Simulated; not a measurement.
**Al₃Ru₂: a line through an energy map**

How does the energy of Al₃Ru₂ (I4/mmm, No. 139; 5 atoms in the cell) vary with equal normal strain along x and y, at amplitude of mode 4 (140 cm⁻¹) = −0.062 Å?

Program: an electronic-structure code. Level of theory: DFT PBE, scalar-relativistic, plane waves, PAW. These are calculated values, not measurements.

10 further runs of the same task are left out: 10 set aside as unsound or not needed.

## Step 1: The system as given

Symmetry: I4/mmm, No. 139, tetragonal system. Conventional cell: a = 3.101 Å, b = 3.101 Å, c = 14.358 Å, α = 90.00°, β = 90.00°, γ = 90.00°. Around Al (site symmetry 4/mmm) lie 8 Ru at 2.67 Å and 2 Al at 2.78 Å. Around Al (site symmetry 4mm) lie 5 Ru at 2.53 to 2.87 Å and 5 Al at 2.72 to 2.78 Å. Ru (site symmetry 4mm) is surrounded by 9 Al at 2.53 to 2.87 Å.

As a file:

```cif
data_structure
_symmetry_space_group_name_H-M 'I4/mmm'
_symmetry_Int_Tables_number 139
_cell_length_a 3.1013
_cell_length_b 3.1013
_cell_length_c 14.3580
_cell_angle_alpha 90.000
_cell_angle_beta 90.000
_cell_angle_gamma 90.000
_cell_volume 138.10
loop_
_atom_site_label
_atom_site_type_symbol
_atom_site_symmetry_multiplicity
_atom_site_Wyckoff_symbol
_atom_site_fract_x
_atom_site_fract_y
_atom_site_fract_z
_atom_site_occupancy
Al1 Al 2 a 0.00000 0.00000 0.00000 1
Al2 Al 4 e 0.50000 0.50000 0.30611 1
Ru1 Ru 4 e 0.50000 0.50000 0.10599 1
```

It goes back to an entry of the Materials Project, which need not be the stable form.

This cell was relaxed beforehand with the same method: volume 13.81 Å³/atom, gap on the mesh none (metal).

## Step 2: Plan of the line

The energy is mapped over a normal mode and a strain (zone-centre modes of the cell shown) (x along [1 0 0], y along [0 1 0], z along [0 0 1] of the conventional cell).

- amplitude of mode 4 (140 cm⁻¹), largest displacement in the unstrained cell: 11 values from −0.156 to 0.156 Å
- equal normal strain along x and y: 7 values from −4.00 to 4.00 %

Nothing else is relaxed (the pattern is fixed in fractional coordinates). Energies count from the relaxed high-symmetry cell. Points are written as (first, second).

The modes come from a phonon run on the reference cell, made beforehand.

Displacement patterns for an amplitude of 1 (Å):

```
atom      x1     y1     z1
 Al1   0.000  0.000  0.000
 Al2  -0.482  0.000  0.000
 Al3   0.482  0.000  0.000
 Ru4   1.000  0.000  0.000
 Ru5  -1.000  0.000  0.000
```

## Step 3: Point (−0.062 Å, −4.00 %)

input.yaml reads:

```yaml
crystal:
  lattice:
    - [-1.4886478333, 1.4886478333, 7.1790225487]
    - [1.4886478333, -1.4886478333, 7.1790225487]
    - [1.4886478333, 1.4886478333, -7.1790225487]
  atoms:
    - { symbol: Al, position: [0.0, 0.0, 0.0] }
    - { symbol: Al, position: [0.8061065142, 0.8157953163, 0.0096888021] }
    - { symbol: Al, position: [0.1938934858, 0.1842046837, -0.0096888021] }
    - { symbol: Ru, position: [0.6059929233, 0.5858726508, -0.0201202725] }
    - { symbol: Ru, position: [0.3940070767, 0.4141273492, 0.0201202725] }
basis:
  ecutwfc: 420
kpoints:
  mp_grid: { grid: [18, 18, 18] }
hamiltonian:
  xc: pbe
  pseudopotentials: { kind: paw, paw: { folder: soft_1 } }
scf:
  occupations: { method: gaussian, width: 0.15 }
output:
  forces: true
  stress: true
  eigenvalues: true
```

Run with:

```sh
> dft run input.yaml --threads 4 --pin off --max-ram 8192MiB --backend cpu --events-out ev --progress --plain --runs-dir out
```

Log (excerpt; [...] marks lines left out):

```text
Warning: RAYON_NUM_THREADS=4 ignored (pool sized by the plan → 4); use --threads N
[...]
Pseudopotentials: kind: paw
Pseudopotential: Al, paw, valence charge 3, recommended cutoff 420 eV (normal), <dir>
Pseudopotential: Ru, paw, valence charge 16, recommended cutoff 420 eV (normal), <dir>
Functional definition: PBE
[...]
Crystal: 5 atoms, lattice volume = 63.637 Å³
Basis set: ecut = 420 eV, 1219 PW (Γ), FFT grids on a1+a3, a2+a3, a3, exchange–correlation on 40×40×108 points (8 copies of the dense FFT grid, shifted against one another)
Bands: 26, of which v1, the nominal top of the filled ones, is band 21 counted from 1 (20 counted from 0)
Symmetry: 4 space group operations
Space group: C2/m (ITA 12), of the structure as read, at distance tolerance 4.0e-5 Å
k-points: 1550 of 5832
[...]
SCF iter   1: F=—  HF=-13375.411632 eV  |F-HF|=—  |Δ(HF+E_count)|=         —  Δρ=1.18e-1  dr2=1.33e1  ethr=3.10e-3  ⟨swp⟩=6.3  Hψ=183400  notcnv=0
[...]
SCF iter   8: F=-13373.003456 eV  HF=-13373.003456 eV  |F-HF|=1.78e-8  |Δ(HF+E_count)|=   1.54e-7  Δρ=4.97e-6  dr2=2.15e-8  ethr=2.44e-10  ⟨swp⟩=9.7  Hψ=182596  notcnv=0
[...]
SCF converged after 8 iterations
Free energy (F): -13373.003456 eV
[...]
E sigma→0 (E₀):  -13372.994589 eV
Entropy (-TS):   -0.017733 eV (-3.547 meV/atom)
Fermi energy:    15.789555 eV
[...]
--- Forces (eV/Å), atoms counted from 1 ---
  atom   1  Al     0.00000000     0.00000000     0.00000000
  atom   2  Al    -0.02564725     0.00000000    -0.17692039
  atom   3  Al     0.02564725     0.00000000     0.17692039
  atom   4  Ru     0.59145386     0.00000000    -0.30884081
  atom   5  Ru    -0.59145386     0.00000000     0.30884081
[...]
--- Stress (GPa, compression-positive) ---
       21.766560       0.000000      -1.562250
        0.000000      22.063226       0.000000
       -1.562250       0.000000      11.824929
  P = ⅓ Tr σ = 18.5516 GPa (185.516 kbar)
--- Band table (eV; the first three rows and the last of 1550) ---
  k-point 0: bands = ["-56.0842", "-56.0780", "-26.1962", "-26.1077", "-26.0628", "-26.0605", "-26.0557", "-26.0550", "5.0426", "7.9930", "8.2974", "11.6995", "12.0275", "12.2702", "13.8722", "14.4145", "14.4345", "14.9113", "14.9117", "15.7340", "15.8518", "18.9288", "20.2629", [...]
[...]
```

Run time: 25 s. Hardware: 4 threads of Arm Neoverse V2, shared host; peak memory 1.8 GiB.

That is 378 meV from the zero.

## Step 4: The run at (−0.062 Å, −2.67 %)

Changes to input.yaml since step 3:

```diff
@@ -2,5 +2,5 @@
   lattice:
-    - [-1.4886478333, 1.4886478333, 7.1790225487]
-    - [1.4886478333, -1.4886478333, 7.1790225487]
-    - [1.4886478333, 1.4886478333, -7.1790225487]
+    - [-1.5092718085, 1.5092718085, 7.1790225487]
+    - [1.5092718085, -1.5092718085, 7.1790225487]
+    - [1.5092718085, 1.5092718085, -7.1790225487]
   atoms:
```

Run with:

```sh
> dft run input.yaml --threads 4 --pin off --max-ram 8192MiB --backend cpu --events-out ev --progress --plain --runs-dir out
```

Log (excerpt; [...] marks lines left out):

```text
Warning: RAYON_NUM_THREADS=4 ignored (pool sized by the plan → 4); use --threads N
[...]
[... 4 set-up lines as earlier in the session ...]
[...]
Crystal: 5 atoms, lattice volume = 65.412 Å³
Basis set: ecut = 420 eV, 1275 PW (Γ), FFT grids on a1+a3, a2+a3, a3, exchange–correlation on 48×48×108 points (8 copies of the dense FFT grid, shifted against one another)
Bands: 26, of which v1, the nominal top of the filled ones, is band 21 counted from 1 (20 counted from 0)
[... 2 set-up lines as earlier in the session ...]
k-points: 1550 of 5832
[...]
SCF iter   1: F=—  HF=-13375.625581 eV  |F-HF|=—  |Δ(HF+E_count)|=         —  Δρ=1.17e-1  dr2=1.38e1  ethr=3.10e-3  ⟨swp⟩=6.2  Hψ=182091  notcnv=0
[...]
SCF iter   8: F=-13373.200100 eV  HF=-13373.200100 eV  |F-HF|=1.82e-8  |Δ(HF+E_count)|=   1.50e-7  Δρ=4.90e-6  dr2=2.19e-8  ethr=2.44e-10  ⟨swp⟩=9.6  Hψ=181960  notcnv=0
[...]
SCF converged after 8 iterations
Free energy (F): -13373.200100 eV
[...]
E sigma→0 (E₀):  -13373.191545 eV
Entropy (-TS):   -0.017109 eV (-3.422 meV/atom)
Fermi energy:    15.270569 eV
[...]
--- Forces (eV/Å), atoms counted from 1 ---
  atom   1  Al     0.00000000     0.00000000     0.00000000
  atom   2  Al    -0.03716224     0.00000000    -0.09264385
  atom   3  Al     0.03716224     0.00000000     0.09264385
  atom   4  Ru     0.54411430     0.00000000    -0.18848445
  atom   5  Ru    -0.54411430     0.00000000     0.18848445
[...]
--- Stress (GPa, compression-positive) ---
       13.627453       0.000000      -1.542890
        0.000000      13.900045       0.000000
       -1.542890       0.000000       7.342131
  P = ⅓ Tr σ = 11.6232 GPa (116.232 kbar)
--- Band table (eV; the first three rows and the last of 1550) ---
[... band rows left out ...]
[...]
```

It took 26 s on 4 threads of Arm Neoverse V2, shared host; peak memory 1.9 GiB.

That is 181 meV from the zero.

## Step 5: The run at (−0.062 Å, 0.00 %)

Changes to input.yaml since step 4:

```diff
@@ -2,5 +2,5 @@
   lattice:
-    - [-1.5092718085, 1.5092718085, 7.1790225487]
-    - [1.5092718085, -1.5092718085, 7.1790225487]
-    - [1.5092718085, 1.5092718085, -7.1790225487]
+    - [-1.5506748264, 1.5506748264, 7.1790225487]
+    - [1.5506748264, -1.5506748264, 7.1790225487]
+    - [1.5506748264, 1.5506748264, -7.1790225487]
   atoms:
```

Run with:

```sh
> dft run input.yaml --threads 4 --pin off --max-ram 8192MiB --backend cpu --events-out ev --progress --plain --runs-dir out
```

Log (excerpt; [...] marks lines left out):

```text
Warning: RAYON_NUM_THREADS=4 ignored (pool sized by the plan → 4); use --threads N
[...]
[... 4 set-up lines as earlier in the session ...]
[...]
Crystal: 5 atoms, lattice volume = 69.050 Å³
Basis set: ecut = 420 eV, 1379 PW (Γ), FFT grids on a1+a3, a2+a3, a3, exchange–correlation on 48×48×108 points (8 copies of the dense FFT grid, shifted against one another)
Bands: 26, of which v1, the nominal top of the filled ones, is band 21 counted from 1 (20 counted from 0)
[... 1 set-up line as earlier in the session ...]
Space group: C2/m (ITA 12), of the structure as read, at distance tolerance 4.1e-5 Å
k-points: 1550 of 5832
[...]
SCF iter   1: F=—  HF=-13375.809052 eV  |F-HF|=—  |Δ(HF+E_count)|=         —  Δρ=1.16e-1  dr2=1.46e1  ethr=3.10e-3  ⟨swp⟩=6.1  Hψ=180253  notcnv=0
[...]
SCF iter   8: F=-13373.351484 eV  HF=-13373.351484 eV  |F-HF|=1.76e-8  |Δ(HF+E_count)|=   1.28e-7  Δρ=4.50e-6  dr2=2.08e-8  ethr=2.44e-10  ⟨swp⟩=9.6  Hψ=181006  notcnv=0
[...]
SCF converged after 8 iterations
Free energy (F): -13373.351484 eV
[...]
E sigma→0 (E₀):  -13373.343556 eV
Entropy (-TS):   -0.015856 eV (-3.171 meV/atom)
Fermi energy:    14.299877 eV
[...]
--- Forces (eV/Å), atoms counted from 1 ---
  atom   1  Al     0.00000000     0.00000000     0.00000000
  atom   2  Al    -0.05775279     0.00000000     0.00402487
  atom   3  Al     0.05775279     0.00000000    -0.00402487
  atom   4  Ru     0.45331807     0.00000000     0.00547260
  atom   5  Ru    -0.45331807     0.00000000    -0.00547260
[...]
--- Stress (GPa, compression-positive) ---
        0.104372       0.000000      -1.505456
        0.000000       0.330416       0.000000
       -1.505455       0.000000       0.233870
  P = ⅓ Tr σ = 0.2229 GPa (2.229 kbar)
--- Band table (eV; the first three rows and the last of 1550) ---
[... band rows left out ...]
[...]
```

Wall time 30 s (4 threads of Arm Neoverse V2, shared host); peak memory 1.9 GiB.

That is 30 meV from the zero.

## Step 6: Grid point (−0.062 Å, 1.33 %)

Changes to input.yaml since step 5:

```diff
@@ -2,5 +2,5 @@
   lattice:
-    - [-1.5506748264, 1.5506748264, 7.1790225487]
-    - [1.5506748264, -1.5506748264, 7.1790225487]
-    - [1.5506748264, 1.5506748264, -7.1790225487]
+    - [-1.5712988016, 1.5712988016, 7.1790225487]
+    - [1.5712988016, -1.5712988016, 7.1790225487]
+    - [1.5712988016, 1.5712988016, -7.1790225487]
   atoms:
```

Run with:

```sh
> dft run input.yaml --threads 4 --pin off --max-ram 8192MiB --backend cpu --events-out ev --progress --plain --runs-dir out
```

Log (excerpt; [...] marks lines left out):

```text
[...]
SCF converged after 8 iterations
Free energy (F): -13373.321347 eV
[...]
E sigma→0 (E₀):  -13373.313599 eV
Entropy (-TS):   -0.015495 eV (-3.099 meV/atom)
Fermi energy:    13.848283 eV
[...]
--- Forces (eV/Å), atoms counted from 1 ---
  atom   1  Al    -0.00000000     0.00000000     0.00000000
  atom   2  Al    -0.06678335     0.00000000     0.02287196
  atom   3  Al     0.06678335     0.00000000    -0.02287196
  atom   4  Ru     0.41054851     0.00000000     0.08168216
  atom   5  Ru    -0.41054851     0.00000000    -0.08168216
[...]
--- Stress (GPa, compression-positive) ---
       -5.403720       0.000000      -1.485793
        0.000000      -5.199690      -0.000000
       -1.485793      -0.000000      -2.542353
  P = ⅓ Tr σ = -4.3819 GPa (-43.819 kbar)
--- Band table (eV; the first three rows and the last of 1550) ---
  k-point 0: bands = ["-58.0163", "-58.0104", "-28.0507", "-28.0241", "-28.0225", "-28.0154", "-28.0139", "-27.9630", "3.8208", "6.7132", "6.9277", "10.4094", "10.6502", "10.9007", "12.4772", "12.5201", "12.6273", "13.0064", "13.0070", "13.5571", "13.6896", "17.1912", "18.4661", [...]
[...]
```

Wall time 30 s (4 threads of Arm Neoverse V2, shared host); peak memory 2 GiB.

Energy on the map's scale: 60 meV.

## Step 7: Grid point (−0.062 Å, 2.67 %)

Changes to input.yaml since step 6:

```diff
@@ -2,5 +2,5 @@
   lattice:
-    - [-1.5712988016, 1.5712988016, 7.1790225487]
-    - [1.5712988016, -1.5712988016, 7.1790225487]
-    - [1.5712988016, 1.5712988016, -7.1790225487]
+    - [-1.5920778443, 1.5920778443, 7.1790225487]
+    - [1.5920778443, -1.5920778443, 7.1790225487]
+    - [1.5920778443, 1.5920778443, -7.1790225487]
   atoms:
```

Run with:

```sh
> dft run input.yaml --threads 4 --pin off --max-ram 8192MiB --backend cpu --events-out ev --progress --plain --runs-dir out
```

Log (excerpt; [...] marks lines left out):

```text
[...]
SCF converged after 8 iterations
Free energy (F): -13373.229656 eV
[...]
E sigma→0 (E₀):  -13373.221984 eV
Entropy (-TS):   -0.015342 eV (-3.068 meV/atom)
Fermi energy:    13.412288 eV
[...]
--- Forces (eV/Å), atoms counted from 1 ---
  atom   1  Al     0.00000000     0.00000000     0.00000000
  atom   2  Al    -0.07509833     0.00000000     0.02662865
  atom   3  Al     0.07509833     0.00000000    -0.02662865
  atom   4  Ru     0.36910560     0.00000000     0.14714414
  atom   5  Ru    -0.36910560     0.00000000    -0.14714414
[...]
--- Stress (GPa, compression-positive) ---
      -10.228440       0.000000      -1.464945
        0.000000     -10.045204       0.000000
       -1.464945       0.000000      -4.929072
  P = ⅓ Tr σ = -8.4009 GPa (-84.009 kbar)
--- Band table (eV; the first three rows and the last of 1550) ---
  k-point 0: bands = ["-58.4595", "-58.4536", "-28.4780", "-28.4724", "-28.4711", "-28.4639", "-28.4600", "-28.3893", "3.5449", "6.4268", "6.6195", "10.1097", "10.3294", "10.5811", "12.0742", "12.0907", "12.2934", "12.5731", "12.5741", "13.0648", "13.2007", "16.7887", "18.0436", [...]
[...]
```

Wall time 32 s (4 threads of Arm Neoverse V2, shared host); peak memory 2 GiB.

On the map this point reads 152 meV.

[end of part 1 of 2]
